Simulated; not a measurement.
# CO on a TiAl(101) slab cut from the P4/mmm phase: a line through a two-coordinate scan, part 2 of 2

How does the energy of CO on a TiAl(101) slab cut from the P4/mmm phase (12 atoms of substrate and one adsorbate in a 2 × 1 cell) vary with height of the CO axis above the plane of Al11, at distance C13-O14 = 1.302 Å?

DFT PBE, scalar-relativistic, plane waves, PAW.

**7. Grid point (1.302 Å, 3.00 Å)**

Contents of input.yaml:

```yaml
crystal:
  lattice:
    - [5.6441828185, 0.0, 0.0]
    - [0.0, 4.9582470464, 0.0]
    - [0.0, 0.0, 22.6873158495]
  atoms:
    - { symbol: Ti, position: [0.0, 0.3239558521, 0.176309971] }
    - { symbol: Ti, position: [0.5, 0.3239558521, 0.176309971] }
    - { symbol: Al, position: [0.25, 0.8239558521, 0.176309971] }
    - { symbol: Al, position: [0.75, 0.8239558521, 0.176309971] }
    - { symbol: Ti, position: [0.0, 0.6377058009, 0.2779398644] }
    - { symbol: Ti, position: [0.5, 0.6377058009, 0.2779398644] }
    - { symbol: Al, position: [0.25, 0.140217807, 0.2770225359] }
    - { symbol: Al, position: [0.75, 0.140217807, 0.2770225359] }
    - { symbol: Ti, position: [0.0, 0.9595688062, 0.3760110225] }
    - { symbol: Ti, position: [0.5, 0.9595688062, 0.3760110225] }
    - { symbol: Al, position: [0.25, 0.4566105095, 0.3829151014] }
    - { symbol: Al, position: [0.75, 0.4566105095, 0.3829151014] }
    - { symbol: C, position: [-0.1153399918, 0.624263275, 0.5151475797] }
    - { symbol: O, position: [0.1153399918, 0.624263275, 0.5151475797] }
basis:
  ecutwfc: 420
kpoints:
  mp_grid: { grid: [5, 6, 1] }
hamiltonian:
  xc: pbe
scf:
  occupations: { method: gaussian, width: 0.1 }
output:
  forces: true
  eigenvalues: true
  write_density: true
  write_potential: true
  elf: true
  volumetric_format: npy
efield:
  axis: 3
  dipole_correction: true
  ramp_width: 0.04
```

Launch:

```sh
$ dft run input.yaml --threads 4 --pin off --max-ram 12288MiB --backend cpu --events-out ev --progress --plain --runs-dir out
```

Standard output, cut to the lines that bear on the results:

```text
[...]
WARN: The output density's exchange-correlation potential varies sharply where the density is thin. Do not read a vacuum level from v_tot or v_xc, or from such a field of the output density. On a cell that repeats whose density bears no net charge and no dipole along the vacuum's axis use [...]
SCF converged after 9 iterations
Free energy (F): -19037.520784 eV
[...]
E sigma→0 (E₀):  -19037.483704 eV
Entropy (-TS):   -0.074160 eV (-5.297 meV/atom)
Fermi energy:    0.638364 eV
Dipole field:    D = -0.028908 V/Å  (p = -0.101430 e·Å, saw-weighted, corrected)
Work function:   Φ+ = 4.8402 eV   Φ− = 4.1844 eV
Levels:          The Fermi level and band energies are counted from a zero that moves with the ramp; work functions are not
[...]
--- Forces (eV/Å), atoms counted from 1 ---
  atom   1  Ti     0.00288333     0.00203264     0.30228132
  atom   2  Ti    -0.00228727    -0.02985574     0.27921286
  atom   3  Al    -0.00263439     0.00392589    -0.30635291
  atom   4  Al     0.00049683     0.00664008    -0.30564645
  atom   5  Ti     0.00652951    -0.03240927     0.02429224
  atom   6  Ti     0.00709547    -0.01337086     0.01436524
  atom   7  Al    -0.00335385     0.02998656     0.00726499
  atom   8  Al     0.00251403     0.02164564    -0.00303886
[...]
--- Band table (eV; the first three rows and the last of 16) ---
[...]
```

Run time: 26 s. Hardware: 4 threads of Arm Neoverse V1, shared host; peak memory 1.5 GiB.

Read from this run: work function 4.84 eV (top face), 4.18 eV (bottom face); dipole along +c -0.101 e·Å per cell.

Density in a lattice plane of the grid's cell (edges 5.64 and 22.69 Å, at 0.624 of the third edge), which holds Ti and C and O.

Ten even steps from ' ' (0.00 e/Å³) to '@' (5.20 e/Å³):
```
            
            
            
            
            
            
            
            
  ..        
--**      ::
            
            
            
@@    @@    
++    ++    
            
            
            
            
            
```
Columns run along the first of these edges and rows up along the second, over one cell in 6 and 20 even steps from the bottom left corner. Atoms in the plane (fractional): Ti at (0.00, 0.28), Ti at (0.50, 0.28), C at (0.88, 0.52), O at (0.12, 0.52).

ELF in the same plane.

Ten even steps from ' ' (0.00) to '@' (0.93):
```
            
            
            
            
            
            
            
        ::::
++%%::  @@@@
%%@@--  @@@@
    ::::::::
**%%%%**##%%
++####++####
**....**....
**....**....
++####++####
==%%%%==%%%%
::++++::++++
            
            
```
Columns run along the first of these edges and rows up along the second, over one cell in 6 and 20 even steps from the bottom left corner. Atoms in the plane (fractional): Ti at (0.00, 0.28), Ti at (0.50, 0.28), C at (0.88, 0.52), O at (0.12, 0.52).

Both are smooth fields of the valence electrons: close to the nuclei they are not physical.

Maxima of ELF outside the ion cores: 0.99 beside C, off the lines to its neighbours, 0.7 Å from C; 0.90 beside Al, off the lines to its neighbours, 1.2 Å from Al; 0.89 beside O, off the lines to its neighbours, 0.6 Å from O.

**8. Point (1.302 Å, 3.60 Å)**

input.yaml, as its differences from that of step 7:

```diff
@@ -18,4 +18,4 @@
     - { symbol: Al, position: [0.75, 0.4566105095, 0.3829151014] }
-    - { symbol: C, position: [-0.1153399918, 0.624263275, 0.5151475797] }
-    - { symbol: O, position: [0.1153399918, 0.624263275, 0.5151475797] }
+    - { symbol: C, position: [-0.1153399918, 0.624263275, 0.5415940753] }
+    - { symbol: O, position: [0.1153399918, 0.624263275, 0.5415940753] }
 basis:
@@ -31,6 +31,2 @@
   eigenvalues: true
-  write_density: true
-  write_potential: true
-  elf: true
-  volumetric_format: npy
 efield:
```

Launch:

```sh
$ dft run input.yaml --threads 4 --pin off --max-ram 12288MiB --backend cpu --events-out ev --progress --plain --runs-dir out
```

Standard output, cut to the lines that bear on the results:

```text
Warning: RAYON_NUM_THREADS=4 ignored (pool sized by the plan → 4); use --threads N
[...]
[... 6 set-up lines as earlier in the session ...]
[...]
Crystal: 14 atoms, lattice volume = 634.910 Å³
Basis set: ecut = 420 eV, 12453 PW (Γ), exchange–correlation on 80×72×320 points (8 copies of the dense FFT grid, shifted against one another)
Bands: 64, of which v1, the nominal top of the filled ones, is band 50 counted from 1 (49 counted from 0)
[... 2 set-up lines as earlier in the session ...]
[...]
SCF converged after 10 iterations
Free energy (F): -19037.507299 eV
[...]
E sigma→0 (E₀):  -19037.470937 eV
Entropy (-TS):   -0.072723 eV (-5.195 meV/atom)
Fermi energy:    0.699488 eV
Dipole field:    D = -0.020809 V/Å  (p = -0.073014 e·Å, saw-weighted, corrected)
Work function:   Φ+ = 4.6551 eV   Φ− = 4.1830 eV
Levels:          The Fermi level and band energies are counted from a zero that moves with the ramp; work functions are not
[...]
--- Forces (eV/Å), atoms counted from 1 ---
  atom   1  Ti     0.00106834    -0.00345975     0.30511839
  atom   2  Ti    -0.00104028    -0.01178730     0.29746194
  atom   3  Al    -0.00002360     0.00524058    -0.30477732
  atom   4  Al    -0.00047797     0.00489861    -0.30442352
  atom   5  Ti     0.00082838    -0.00394772    -0.00000291
  atom   6  Ti     0.00377687    -0.00425636     0.00630478
  atom   7  Al    -0.00218186     0.01144802     0.00440337
  atom   8  Al     0.00207381     0.00638095    -0.00131890
[...]
--- Band table (eV; the first three rows and the last of 16) ---
[...]
```

It took 20 s on 4 threads of Arm Neoverse V1, shared host; peak memory 1.4 GiB.

Read from this run: work function 4.66 eV (top face), 4.18 eV (bottom face); dipole along +c -0.073 e·Å per cell.

**9. Results**

What follows sums up all 2 parts.

```
height of the CO axis above the plane of Al11 (Å)  step  energy (eV)  slope (eV per Å)
                                             1.12     3         2.39             −12.5
                                             1.44     4         0.25              −2.5
                                             1.76     5         0.00               0.3
                                             2.08     –         0.16               0.6
                                             2.60     6         0.34               0.1
                                             3.00     7         0.37               0.0
                                             3.60     8         0.38               0.0
```

Energies count from the lowest point of the line. Rows without a step come from runs not printed here or follow by symmetry. Slopes come from the forces (and the stress, where the cell changes), not from differences of energies.

In words: Along the line the energy is lowest at 1.76 Å. The highest point computed, at 1.12 Å, lies 2.39 eV above the lowest. This is one cut through a surface in two coordinates; the map's lowest point lies off it. The runs have no spin polarisation; an open-shell atom or a torn bond's fragment regains its moment more than about 2.3 Å from its partners, so points where that holds lie too high, by up to some tenths of an eV; an intact closed-shell molecule is not affected. Spin polarisation is off in the runs that give these values; a magnetic solution could lie lower.
